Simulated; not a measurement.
# CH2BClOS: one molecule under many settings

How do the results and run time of CH2BClOS respond when the settings are drawn wide?

The runs use an electronic-structure code, Gaussian basis; the settings change from run to run.

### 1 The molecule

An earlier PBE0-D4 in a triple-zeta def2 set relaxation fixed the geometry.

SMILES `O=CB(S)Cl`, 7 atoms, charge 0, spin multiplicity 1.

Atoms are counted from 1 here; the program's logs count them from 0.

Bond lengths: O1–C2 1.203 Å, C2–B3 1.604 Å, C2–H6 1.118 Å, B3–S4 1.776 Å, B3–Cl5 1.734 Å, S4–H7 1.347 Å. Angles: O1–C2–B3 123.4°, O1–C2–H6 119.4°, B3–C2–H6 117.2°, C2–B3–S4 120.0°, C2–B3–Cl5 119.8°, S4–B3–Cl5 120.3°, B3–S4–H7 95.6°.

### 2 r2SCANh/6-31G

This run has charge +1, multiplicity 2, D3(BJ) dispersion.

Contents of in.yaml:

```yaml
crystal:
  periodic: [false, false, false]
  atoms:
    - {symbol: O, position_ang: [-1.321683, 1.400106, 0.828533]}
    - {symbol: C, position_ang: [-0.507218, 0.524668, 0.700497]}
    - {symbol: B, position_ang: [0.017922, 0.007270, -0.724467]}
    - {symbol: S, position_ang: [1.220812, -1.297123, -0.806603]}
    - {symbol: Cl, position_ang: [-0.593266, 0.725444, -2.180144]}
    - {symbol: H, position_ang: [-0.082107, 0.032936, 1.610474]}
    - {symbol: H, position_ang: [1.326740, -1.461403, 0.526009]}
basis:
  gaussian: {orbitals: 6-31G}
total_charge: 1
magnetization: {spin_polarized: true, initial_magnetization: 1}
hamiltonian: {xc: {name: r2SCANh}, dispersion: d3bj}
output: {forces: true}
```

On the command line:

```
dft run in.yaml --threads 2 --pin off --events-out ev --progress --plain --max-ram 4352MiB
```

Standard output:

```text
Warning: the engine holds no damping parameters fitted to this dispersion correction and functional, so the run takes those fitted to r2scanh beside the three-body term, which d3bj leaves out (hamiltonian.dispersion, under Limitations)
Functional definition: r2SCANh
  name "r2SCANh"
  cite "Bursch, Neugebauer, Ehlert & Grimme, J. Chem. Phys. 156, 134105 (2022) doi:10.1063/5.0086040"
  cite "Furness, Kaplan, Ning, Perdew & Sun, J. Phys. Chem. Lett. 11, 8208 (2020) doi:10.1021/acs.jpclett.0c02405"
  cite "Furness, Kaplan, Ning, Perdew & Sun, J. Phys. Chem. Lett. 11, 9248 (2020) doi:10.1021/acs.jpclett.0c03077"
  parent r2scan
  parameter a = 0.1
  parameter k0 = 0.174
  parameter k1 = 0.065
  parameter a1 = 4.9479
  exchange = (1 - a)*r2scan_x(k0 = k0, k1 = k1, a1 = a1) + a*exact_x
  correlation = r2scan_c
672 factors; integrals over basis functions are off by at most 2.7e-4 eV
mean field evaluation 1: about -27124.5064 eV, gradient 4.3e1 eV
mean field evaluation 2: about -26962.8795 eV, gradient 1.3e2 eV
mean field evaluation 4: about -27130.0182 eV, gradient 2.9e1 eV
mean field evaluation 8: about -27134.5136 eV, gradient 1.6e0 eV
mean field evaluation 16: about -27134.5894 eV, gradient 1.4e-2 eV
mean field evaluation 32: about -27130.7032 eV, gradient 2.1e1 eV
mean field -27134.58944395 eV, -997.1777695800 hartree, gradient 8.9e-6 eV, S^2 0.759769; 4 other end points of the search recorded, 0 dependent functions left out
the calculation of the forces begins
reference -27134.58945108 eV, -997.1777698417 hartree; 27, 26 occupied and 30, 31 virtual orbitals, 672 factors
Total energy: -27134.64358030 eV, -997.1797590540 hartree
Atom 0 at    -1.321683     1.400106     0.828533 Å, force    -0.700398     0.748807     0.221627 eV/Å
Atom 1 at    -0.507218     0.524668     0.700497 Å, force     0.451471    -0.527481     1.056691 eV/Å
Atom 2 at     0.017922     0.007270    -0.724467 Å, force     0.153557    -0.116410    -1.348542 eV/Å
Atom 3 at     1.220812    -1.297123    -0.806603 Å, force     0.120598    -0.125000    -0.192330 eV/Å
Atom 4 at    -0.593266     0.725444    -2.180144 Å, force    -0.226790     0.256921    -0.252541 eV/Å
Atom 5 at    -0.082107     0.032936     1.610474 Å, force    -0.132870     0.151361    -0.169239 eV/Å
Atom 6 at     1.326740    -1.461403     0.526009 Å, force     0.334432    -0.388198     0.684334 eV/Å
Dipole moment:     0.165138    -0.218333     1.091774 e Å
```

Wall time 8 s (2 threads of Arm Neoverse V1, shared host).

Largest force 1.362 eV/Å, ⟨S²⟩ 0.760.

### 3 B2PLYP/def2-mTZVPP

Set apart from the defaults: coordinates scaled by 1.05, density fitting with cc-pVTZ-jkfit.

Contents of in.yaml:

```yaml
crystal:
  periodic: [false, false, false]
  atoms:
    - {symbol: O, position_ang: [-1.387767, 1.470112, 0.869959]}
    - {symbol: C, position_ang: [-0.532579, 0.550902, 0.735521]}
    - {symbol: B, position_ang: [0.018818, 0.007634, -0.760691]}
    - {symbol: S, position_ang: [1.281853, -1.361979, -0.846933]}
    - {symbol: Cl, position_ang: [-0.622930, 0.761716, -2.289151]}
    - {symbol: H, position_ang: [-0.086212, 0.034583, 1.690998]}
    - {symbol: H, position_ang: [1.393077, -1.534473, 0.552310]}
basis:
  gaussian: {orbitals: def2-mTZVPP, fitting: {mean_field: cc-pVTZ-jkfit}}
hamiltonian: {xc: {name: B2PLYP}}
output: {forces: true}
```

Launched as before.

Standard output:

```text
Functional definition: B2PLYP
  name "B2PLYP"
  cite "Grimme, J. Chem. Phys. 124, 034108 (2006) doi:10.1063/1.2148954"
  cite "Becke, Phys. Rev. A 38, 3098 (1988) doi:10.1103/PhysRevA.38.3098"
  cite "Lee, Yang & Parr, Phys. Rev. B 37, 785 (1988) doi:10.1103/PhysRevB.37.785"
  parameter a = 0.53
  parameter c = 0.27
  exchange = (1 - a)*b88_x + a*exact_x
  correlation = (1 - c)*lyp_c + c*(mp2_os + mp2_ss)
539 factors; integrals over basis functions are off by at most 2.8e-1 eV
mean field evaluation 1: about -27132.6227 eV, gradient 4.0e1 eV
mean field evaluation 2: about -27132.6223 eV, gradient 4.0e1 eV
mean field evaluation 4: about -27135.8727 eV, gradient 5.8e0 eV
mean field evaluation 8: about -27135.9631 eV, gradient 8.2e-2 eV
mean field evaluation 16: about -27135.9631 eV, gradient 2.5e-5 eV
mean field -27135.96309386 eV, -997.2282502829 hartree, gradient 2.6e-6 eV, S^2 0.000000; 0 other end points of the search recorded, 0 dependent functions left out
13 core orbitals not correlated: weight in the atoms' cores, before any rotation towards them, 1.000 or more for the frozen orbitals, at most 0.000 for the correlated occupied ones
reference -27135.96324768 eV, -997.2282559358 hartree; 14, 14 occupied and 99, 99 virtual orbitals, 539 factors
second order -24.82181396 eV of doubles, -0.00000000 eV of singles
the calculation of the forces begins
Total energy: -27142.66513745 eV, -997.4745458421 hartree
Atom 0 at    -1.387767     1.470112     0.869959 Å, force     2.432190    -2.612874    -0.414117 eV/Å
Atom 1 at    -0.532579     0.550902     0.735521 Å, force    -1.190663     1.273873     0.327299 eV/Å
Atom 2 at     0.018818     0.007634    -0.760691 Å, force    -0.088769     0.092253     0.079273 eV/Å
Atom 3 at     1.281853    -1.361979    -0.846933 Å, force    -0.937953     0.966014     1.455706 eV/Å
Atom 4 at    -0.622930     0.761716    -2.289151 Å, force     0.615280    -0.720107     1.389563 eV/Å
Atom 5 at    -0.086212     0.034583     1.690998 Å, force    -0.679464     0.782624    -1.360326 eV/Å
Atom 6 at     1.393077    -1.534473     0.552310 Å, force    -0.150621     0.218216    -1.477398 eV/Å
Dipole moment:     0.416042    -0.457856     0.205036 e Å
```

Run time: 7 s. Hardware: 2 threads of Arm Neoverse V1, shared host.

Largest force 3.594 eV/Å, dipole 3.13 D.

### 4 BHLYP/def2-TZVP

Set apart from the defaults: atoms shaken by 0.08 Å, a point charge of 1.00 e beside it, D4 dispersion.

Contents of in.yaml:

```yaml
crystal:
  periodic: [false, false, false]
  atoms:
    - {symbol: O, position_ang: [-1.337715, 1.405339, 0.897683]}
    - {symbol: C, position_ang: [-0.666557, 0.614886, 0.721173]}
    - {symbol: B, position_ang: [0.022868, 0.045147, -0.689589]}
    - {symbol: S, position_ang: [1.368866, -1.246035, -0.809891]}
    - {symbol: Cl, position_ang: [-0.575840, 0.783064, -2.092858]}
    - {symbol: H, position_ang: [-0.091208, -0.003978, 1.612991]}
    - {symbol: H, position_ang: [1.314031, -1.504414, 0.582677]}
basis:
  gaussian: {orbitals: def2-TZVP, point_charges: [{charge: 1.00, position_ang: [5.016, 0.257, 0.271]}]}
hamiltonian: {xc: {name: BHLYP}, dispersion: d4}
output: {forces: true}
```

Launched as before.

Standard output:

```text
Functional definition: BHLYP
  name "BHLYP"
  cite "Becke, J. Chem. Phys. 98, 1372 (1993) doi:10.1063/1.464304"
  cite "Becke, Phys. Rev. A 38, 3098 (1988) doi:10.1103/PhysRevA.38.3098"
  cite "Lee, Yang & Parr, Phys. Rev. B 37, 785 (1988) doi:10.1103/PhysRevB.37.785"
  parameter a = 0.5
  exchange = (1 - a)*b88_x + a*exact_x
  correlation = lyp_c
1278 factors; their error is unknown
mean field evaluation 1: about -27147.5710 eV, gradient 4.0e1 eV
mean field evaluation 2: about -27147.0035 eV, gradient 4.6e1 eV
mean field evaluation 4: about -27150.5117 eV, gradient 2.0e0 eV
mean field evaluation 8: about -27150.5221 eV, gradient 4.6e-2 eV
mean field evaluation 16: about -27150.6705 eV, gradient 1.4e-4 eV
mean field -27150.67052700 eV, -997.7687384817 hartree, gradient 3.1e-5 eV, S^2 0.000000; 0 other end points of the search recorded, 0 dependent functions left out
the calculation of the forces begins
reference -27150.67069164 eV, -997.7687445323 hartree; 27, 27 occupied and 152, 152 virtual orbitals, 1278 factors
Total energy: -27150.90635984 eV, -997.7774051787 hartree
Atom 0 at    -1.337715     1.405339     0.897683 Å, force   -11.747028    13.460701     2.521488 eV/Å
Atom 1 at    -0.666557     0.614886     0.721173 Å, force    14.072637   -15.372007    -1.605978 eV/Å
Atom 2 at     0.022868     0.045147    -0.689589 Å, force     0.034935    -0.252096     0.048745 eV/Å
Atom 3 at     1.368866    -1.246035    -0.809891 Å, force    -1.168028     0.906149     2.344028 eV/Å
Atom 4 at    -0.575840     0.783064    -2.092858 Å, force    -0.089305     0.250467    -0.938052 eV/Å
Atom 5 at    -0.091208    -0.003978     1.612991 Å, force    -1.117221     0.858457    -0.631041 eV/Å
Atom 6 at     1.314031    -1.504414     0.582677 Å, force     0.115429     0.178169    -1.666419 eV/Å
Dipole moment:    -0.122058    -0.221482     0.017982 e Å
```

Run time: 5.5 s. Hardware: 2 threads of Arm Neoverse V1, shared host; peak memory 0.43 GiB.

Largest force 20.903 eV/Å, dipole 1.22 D.

### 5 SPW92/cc-pVTZ

Options: the search for lower states set to full.

Contents of in.yaml:

```yaml
crystal:
  periodic: [false, false, false]
  atoms:
    - {symbol: O, position_ang: [-1.321683, 1.400106, 0.828533]}
    - {symbol: C, position_ang: [-0.507218, 0.524668, 0.700497]}
    - {symbol: B, position_ang: [0.017922, 0.007270, -0.724467]}
    - {symbol: S, position_ang: [1.220812, -1.297123, -0.806603]}
    - {symbol: Cl, position_ang: [-0.593266, 0.725444, -2.180144]}
    - {symbol: H, position_ang: [-0.082107, 0.032936, 1.610474]}
    - {symbol: H, position_ang: [1.326740, -1.461403, 0.526009]}
basis:
  gaussian: {orbitals: cc-pVTZ}
hamiltonian: {xc: {name: SPW92}}
scf: {lower_state_search: full}
output: {forces: true}
```

The command is unchanged.

Standard output:

```text
Functional definition: SPW92
  name "SPW92"
  cite "Dirac, Proc. Camb. Phil. Soc. 26, 376 (1930) doi:10.1017/S0305004100016108"
  cite "Slater, Phys. Rev. 81, 385 (1951) doi:10.1103/PhysRev.81.385"
  cite "Perdew & Wang, Phys. Rev. B 45, 13244 (1992) doi:10.1103/PhysRevB.45.13244"
  exchange = slater_x
  correlation = pw_c
1204 factors; their error is unknown
mean field evaluation 1: about -27038.7451 eV, gradient 5.3e1 eV
mean field evaluation 2: about -26968.8302 eV, gradient 1.5e2 eV
mean field evaluation 4: about -27044.5232 eV, gradient 1.6e1 eV
mean field evaluation 8: about -27045.0703 eV, gradient 3.1e-1 eV
mean field evaluation 16: about -27045.0320 eV, gradient 8.2e-4 eV
mean field -27045.03198770 eV, -993.8865937668 hartree, gradient 2.0e-5 eV, S^2 0.000000; 0 other end points of the search recorded, 0 dependent functions left out
the calculation of the forces begins
reference -27045.03201956 eV, -993.8865949377 hartree; 27, 27 occupied and 159, 159 virtual orbitals, 1204 factors
Total energy: -27045.03201956 eV, -993.8865949377 hartree
Atom 0 at    -1.321683     1.400106     0.828533 Å, force    -0.274972     0.298050    -0.013320 eV/Å
Atom 1 at    -0.507218     0.524668     0.700497 Å, force     0.195728    -0.190809    -0.597487 eV/Å
Atom 2 at     0.017922     0.007270    -0.724467 Å, force    -0.047825     0.047958     0.112137 eV/Å
Atom 3 at     1.220812    -1.297123    -0.806603 Å, force    -0.114079     0.140815    -0.458291 eV/Å
Atom 4 at    -0.593266     0.725444    -2.180144 Å, force     0.042447    -0.051915     0.150351 eV/Å
Atom 5 at    -0.082107     0.032936     1.610474 Å, force     0.215631    -0.245165     0.328195 eV/Å
Atom 6 at     1.326740    -1.461403     0.526009 Å, force    -0.016930     0.001066     0.478415 eV/Å
Dipole moment:     0.366744    -0.402560     0.151609 e Å
```

Wall time 2.2 s (2 threads of Arm Neoverse V1, shared host).

Largest force 0.657 eV/Å, dipole 2.72 D.

[end of part 1 of 2]
